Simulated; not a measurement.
# Ge₂H₄ (triplet): correlated methods under varied settings at a displaced geometry (v1)

What do other methods and options give for Ge₂H₄ (triplet) at this geometry, and how long do they take?

Program: an electronic-structure code, Gaussian basis. Level of theory: the settings change from run to run. These are calculated values, not measurements.

15 further runs of the same task are left out: 4 that didn't finish, 11 set aside as unsound or not needed.

## (1) The geometry

The geometry is a PBE0/def2-TZVP stationary point (not a proven minimum) with its atoms shifted at random (size 0.040 Å). No spin-orbit coupling is included. The filled d shell of Ge may be among the frozen orbitals whatever the setting's name suggests; the logs give the count.

6 atoms, charge 0, spin multiplicity 3.

Atoms are counted from 1 here; the program's logs count them from 0.

Bond lengths: Ge1–Ge2 2.466 Å, Ge1–H3 1.545 Å, Ge1–H4 1.583 Å, Ge2–H5 1.630 Å, Ge2–H6 1.575 Å. Angles: Ge2–Ge1–H3 110.0°, Ge2–Ge1–H4 110.0°, H3–Ge1–H4 110.5°, Ge1–Ge2–H5 112.7°, Ge1–Ge2–H6 112.7°, H5–Ge2–H6 103.6°.

As a file:

```xyz
6
charge 0, multiplicity 3
Ge    0.0205    0.0078    1.2343
Ge    0.0197   -0.0083   -1.2321
H    -0.6421    1.3033    1.7534
H    -0.7449   -1.2641    1.7832
H    -0.7873    1.2566   -1.8692
H    -0.7236   -1.2609   -1.8320
```

## (2) MRCISD+Q(relaxed)(2,4)/STO-3G

in.yaml reads:

```yaml
crystal:
  periodic: [false, false, false]
  atoms:
    - {symbol: Ge, position_ang: [0.020521, 0.007829, 1.234341]}
    - {symbol: Ge, position_ang: [0.019688, -0.008313, -1.232058]}
    - {symbol: H, position_ang: [-0.642106, 1.303279, 1.753382]}
    - {symbol: H, position_ang: [-0.744883, -1.264100, 1.783185]}
    - {symbol: H, position_ang: [-0.787267, 1.256644, -1.869165]}
    - {symbol: H, position_ang: [-0.723557, -1.260939, -1.831981]}
basis:
  gaussian: {orbitals: STO-3G}
magnetization: {spin_polarized: false, initial_magnetization: 2}
correlation: {method: fic_mrcisd_q_relaxed, electrons: outside_noble_gas, active_space: {window: {electrons: 2, orbitals: 4}}}
scf: {lower_state_search: light}
```

Command:

```sh
$ dft run in.yaml --threads 1 --pin off --events-out ev --progress --plain --max-ram 2393MiB
```

The program printed:

```text
Functional definition: HF
  name "HF"
  cite "Fock, Z. Phys. 61, 126 (1930) doi:10.1007/BF01340294"
  parent pbe
  exchange = exact_x
  correlation = 0
407 factors; integrals over basis functions are off by at most 2.7e-5 eV
mean field evaluation 1: about -111722.5495 eV, gradient 7.5e0 eV
mean field evaluation 2: about -111722.5526 eV, gradient 7.4e0 eV
mean field evaluation 4: about -111723.2668 eV, gradient 3.6e-1 eV
mean field evaluation 8: about -111723.2679 eV, gradient 1.9e-6 eV
mean field -111723.26789922 eV, -4105.7543665454 hartree, gradient 3.3e-6 eV, S^2 2.000000; 0 other end points of the search recorded, 0 dependent functions left out
reference -111723.26789922 eV, -4105.7543665454 hartree; 35, 33 occupied and 5, 7 virtual orbitals, 407 factors
state -111723.26826840 eV, -4105.7543801127 hartree
contracted CI cycle   1: correlation 0.00000000 eV, 0.0000000000 hartree, residual 8.49e0 eV
contracted CI cycle   2: correlation -2.14811877 eV, -0.0789419087 hartree, residual 1.33e0 eV
contracted CI cycle   3: correlation -2.19761578 eV, -0.0807608904 hartree, residual 2.98e-1 eV
contracted CI cycle   4: correlation -2.20037615 eV, -0.0808623322 hartree, residual 9.30e-2 eV
contracted CI cycle   5: correlation -2.20067358 eV, -0.0808732625 hartree, residual 2.83e-2 eV
contracted CI cycle   6: correlation -2.20069948 eV, -0.0808742143 hartree, residual 7.51e-3 eV
contracted CI cycle   7: correlation -2.20070150 eV, -0.0808742883 hartree, residual 2.22e-3 eV
contracted CI cycle   8: correlation -2.20070165 eV, -0.0808742940 hartree, residual 6.41e-4 eV
state -111723.26826840 eV, -4105.7543801127 hartree; corrected -111725.62555754 eV, -4105.8410088907 hartree
WARN: 2 active orbitals are nearly empty or full. The corrections depend on them more than the energy does, and are more stable in an active space without them
Total energy: -111725.62555754 eV, -4105.8410088907 hartree
```

Wall time 2.2 s (1 thread of Arm Neoverse V2, shared host).

From the report: 16 determinants; active occupations 1.00, 1.00, 0.00, 0.00. The report marks this result as in doubt.

## (3) CCSDT(Q)/B on ROHF/STO-3G

in.yaml, as its differences from that of step 2:

```diff
@@ -12,3 +12,2 @@
 magnetization: {spin_polarized: false, initial_magnetization: 2}
-correlation: {method: fic_mrcisd_q_relaxed, electrons: outside_noble_gas, active_space: {window: {electrons: 2, orbitals: 4}}}
-scf: {lower_state_search: light}
+correlation: {method: ccsdt_q_b, electrons: outside_noble_gas, diis_vectors: 4}
```

Same command.

The program printed:

```text
Functional definition: HF
  name "HF"
  cite "Fock, Z. Phys. 61, 126 (1930) doi:10.1007/BF01340294"
  parent pbe
  exchange = exact_x
  correlation = 0
525 factors; integrals over basis functions are off by at most 3.5e-8 eV
mean field evaluation 1: about -111722.5489 eV, gradient 7.5e0 eV
mean field evaluation 2: about -111722.5529 eV, gradient 7.4e0 eV
mean field evaluation 4: about -111723.2672 eV, gradient 3.6e-1 eV
mean field evaluation 8: about -111723.2682 eV, gradient 1.7e-6 eV
mean field -111723.26816307 eV, -4105.7543762417 hartree, gradient 3.3e-6 eV, S^2 2.000000; 0 other end points of the search recorded, 0 dependent functions left out
mean field evaluation 16: about -111723.1465 eV, gradient 2.5e0 eV
28 core orbitals not correlated, not the lowest: weight in the atoms' cores, before any rotation towards them, 0.661 or more for the frozen orbitals, at most 0.369 for the correlated occupied ones
reference -111723.26816307 eV, -4105.7543762417 hartree; 7, 5 occupied and 5, 7 virtual orbitals, 525 factors
second order -1.48030415 eV of doubles, -0.00605892 eV of singles
cycle   1  -1.99892164 eV  change   -5.1e-1 eV  update   6.6e-2
cycle   2  -2.32888005 eV  change   -3.3e-1 eV  update   2.9e-2
cycle   3  -2.34419843 eV  change   -1.5e-2 eV  update   6.4e-3
cycle   4  -2.34854093 eV  change   -4.3e-3 eV  update   2.3e-3
cycle   5  -2.34835578 eV  change    1.9e-4 eV  update   9.5e-4
cycle   6  -2.34798840 eV  change    3.7e-4 eV  update   3.7e-4
cycle   7  -2.34801871 eV  change   -3.0e-5 eV  update   1.3e-4
cycle   8  -2.34808762 eV  change   -6.9e-5 eV  update   4.5e-5
cycle   9  -2.34812612 eV  change   -3.9e-5 eV  update   2.0e-5
cycle  10  -2.34813097 eV  change   -4.8e-6 eV  update   8.8e-6
cycle  11  -2.34812594 eV  change    5.0e-6 eV  update   3.7e-6
cycle  12  -2.34812191 eV  change    4.0e-6 eV  update   1.7e-6
cycle  13  -2.34812079 eV  change    1.1e-6 eV  update   7.9e-7
perturbative correction -0.00060939 eV, -0.0000223949 hartree
Total energy: -111725.61689325 eV, -4105.8406904838 hartree
```

Wall time 0.99 s (1 thread of Arm Neoverse V2, shared host).

From the report: correlation -2.3487 eV; T1 0.007; largest double amplitude 0.05.

## (4) HF/cc-pVDZ

in.yaml, as its differences from that of step 3:

```diff
@@ -10,4 +10,5 @@
 basis:
-  gaussian: {orbitals: STO-3G}
+  gaussian: {orbitals: cc-pVDZ}
 magnetization: {spin_polarized: false, initial_magnetization: 2}
-correlation: {method: ccsdt_q_b, electrons: outside_noble_gas, diis_vectors: 4}
+hamiltonian: {xc: hf}
+output: {forces: true, orbitals: {seedname: orbitals}}
```

The command is unchanged.

The program printed:

```text
Functional definition: HF
  name "HF"
  cite "Fock, Z. Phys. 61, 126 (1930) doi:10.1007/BF01340294"
  parent pbe
  exchange = exact_x
  correlation = 0
826 factors; integrals over basis functions are off by at most 1.1e-3 eV
mean field evaluation 1: about -113006.0113 eV, gradient 1.0e1 eV
mean field evaluation 2: about -113006.0159 eV, gradient 1.0e1 eV
mean field evaluation 4: about -113007.0298 eV, gradient 1.1e0 eV
mean field evaluation 8: about -113007.0409 eV, gradient 2.1e-3 eV
mean field -113007.04092475 eV, -4152.9321550611 hartree, gradient 1.6e-5 eV, S^2 2.000000; 0 other end points of the search recorded, 0 dependent functions left out
the calculation of the forces begins
reference -113007.04092475 eV, -4152.9321550611 hartree; 35, 33 occupied and 39, 41 virtual orbitals, 826 factors
Total energy: -113007.04092475 eV, -4152.9321550611 hartree
Atom 0 at     0.020521     0.007829     1.234341 Å, force    -0.358511    -0.463987     0.211372 eV/Å
Atom 1 at     0.019688    -0.008313    -1.232058 Å, force    -0.988093     0.541591    -0.982319 eV/Å
Atom 2 at    -0.642106     1.303279     1.753382 Å, force     0.011781    -0.100847     0.071326 eV/Å
Atom 3 at    -0.744883    -1.264100     1.783185 Å, force     0.297481     0.577647    -0.146678 eV/Å
Atom 4 at    -0.787267     1.256644    -1.869165 Å, force     0.696815    -0.851056     0.571771 eV/Å
Atom 5 at    -0.723557    -1.260939    -1.831981 Å, force     0.340527     0.296652     0.274529 eV/Å
Dipole moment:     0.114737    -0.006625     0.074130 e Å
```

Wall time 2.1 s (1 thread of Arm Neoverse V2, shared host).

## (5) CCSD(T) on ROHF/STO-3G

in.yaml, as its differences from that of step 4:

```diff
@@ -10,5 +10,4 @@
 basis:
-  gaussian: {orbitals: cc-pVDZ}
+  gaussian: {orbitals: STO-3G}
 magnetization: {spin_polarized: false, initial_magnetization: 2}
-hamiltonian: {xc: hf}
-output: {forces: true, orbitals: {seedname: orbitals}}
+correlation: {method: ccsd_t, electrons: valence}
```

Same command.

The program printed:

```text
Functional definition: HF
  name "HF"
  cite "Fock, Z. Phys. 61, 126 (1930) doi:10.1007/BF01340294"
  parent pbe
  exchange = exact_x
  correlation = 0
407 factors; integrals over basis functions are off by at most 2.7e-5 eV
mean field evaluation 1: about -111722.5495 eV, gradient 7.5e0 eV
mean field evaluation 2: about -111722.5526 eV, gradient 7.4e0 eV
mean field evaluation 4: about -111723.2668 eV, gradient 3.6e-1 eV
mean field evaluation 8: about -111723.2679 eV, gradient 1.9e-6 eV
mean field -111723.26789922 eV, -4105.7543665454 hartree, gradient 3.3e-6 eV, S^2 2.000000; 0 other end points of the search recorded, 0 dependent functions left out
mean field evaluation 16: about -111723.1467 eV, gradient 2.5e0 eV
18 core orbitals not correlated: weight in the atoms' cores, before any rotation towards them, 1.000 or more for the frozen orbitals, at most 0.000 for the correlated occupied ones
reference -111723.26789922 eV, -4105.7543665454 hartree; 17, 15 occupied and 5, 7 virtual orbitals, 407 factors
second order -1.57426382 eV of doubles, -0.00743404 eV of singles
cycle   1  -2.09979879 eV  change   -5.2e-1 eV  update   6.6e-2
cycle   2  -2.40879604 eV  change   -3.1e-1 eV  update   2.7e-2
cycle   3  -2.41850475 eV  change   -9.7e-3 eV  update   6.1e-3
cycle   4  -2.42122548 eV  change   -2.7e-3 eV  update   3.3e-3
cycle   5  -2.42271344 eV  change   -1.5e-3 eV  update   1.3e-3
cycle   6  -2.42311508 eV  change   -4.0e-4 eV  update   6.3e-4
cycle   7  -2.42303617 eV  change    7.9e-5 eV  update   2.2e-4
cycle   8  -2.42306895 eV  change   -3.3e-5 eV  update   8.3e-5
cycle   9  -2.42310358 eV  change   -3.5e-5 eV  update   2.7e-5
perturbative correction -0.02497110 eV, -0.0009176711 hartree
Total energy: -111725.71597390 eV, -4105.8443316306 hartree
```

It took 0.72 s on 1 thread of Arm Neoverse V2, shared host.

From the report: correlation -2.4481 eV; T1 0.005; largest double amplitude 0.05.

## (6) HF/cc-pVDZ

in.yaml, as its differences from that of step 5:

```diff
@@ -10,4 +10,5 @@
 basis:
-  gaussian: {orbitals: STO-3G}
-magnetization: {spin_polarized: false, initial_magnetization: 2}
-correlation: {method: ccsd_t, electrons: valence}
+  gaussian: {orbitals: cc-pVDZ}
+magnetization: {spin_polarized: true, initial_magnetization: 2}
+hamiltonian: {xc: hf}
+output: {forces: true, orbitals: {seedname: orbitals}}
```

Launched as before.

The program printed:

```text
Functional definition: HF
  name "HF"
  cite "Fock, Z. Phys. 61, 126 (1930) doi:10.1007/BF01340294"
  parent pbe
  exchange = exact_x
  correlation = 0
826 factors; integrals over basis functions are off by at most 1.1e-3 eV
mean field evaluation 1: about -113006.0170 eV, gradient 8.5e0 eV
mean field evaluation 2: about -113006.0219 eV, gradient 8.5e0 eV
mean field evaluation 4: about -113007.1203 eV, gradient 9.9e-1 eV
mean field evaluation 8: about -113007.1424 eV, gradient 3.0e-4 eV
mean field -113007.14248506 eV, -4152.9358873335 hartree, gradient 2.5e-5 eV, S^2 2.009895; 0 other end points of the search recorded, 0 dependent functions left out
the calculation of the forces begins
reference -113007.14248506 eV, -4152.9358873335 hartree; 35, 33 occupied and 39, 41 virtual orbitals, 826 factors
Total energy: -113007.14248506 eV, -4152.9358873335 hartree
Atom 0 at     0.020521     0.007829     1.234341 Å, force    -0.365628    -0.465205     0.204364 eV/Å
Atom 1 at     0.019688    -0.008313    -1.232058 Å, force    -0.981842     0.543170    -0.976266 eV/Å
Atom 2 at    -0.642106     1.303279     1.753382 Å, force     0.014481    -0.102376     0.073407 eV/Å
Atom 3 at    -0.744883    -1.264100     1.783185 Å, force     0.299662     0.578914    -0.143089 eV/Å
Atom 4 at    -0.787267     1.256644    -1.869165 Å, force     0.694635    -0.852806     0.568736 eV/Å
Atom 5 at    -0.723557    -1.260939    -1.831981 Å, force     0.338692     0.298302     0.272847 eV/Å
Dipole moment:     0.116787    -0.006666     0.074569 e Å
```

Wall time 2.4 s (1 thread of Arm Neoverse V2, shared host).

From the report: ⟨S²⟩ of the determinant 2.010 (pure triplet: 2.00).

[end of part 1 of 2]
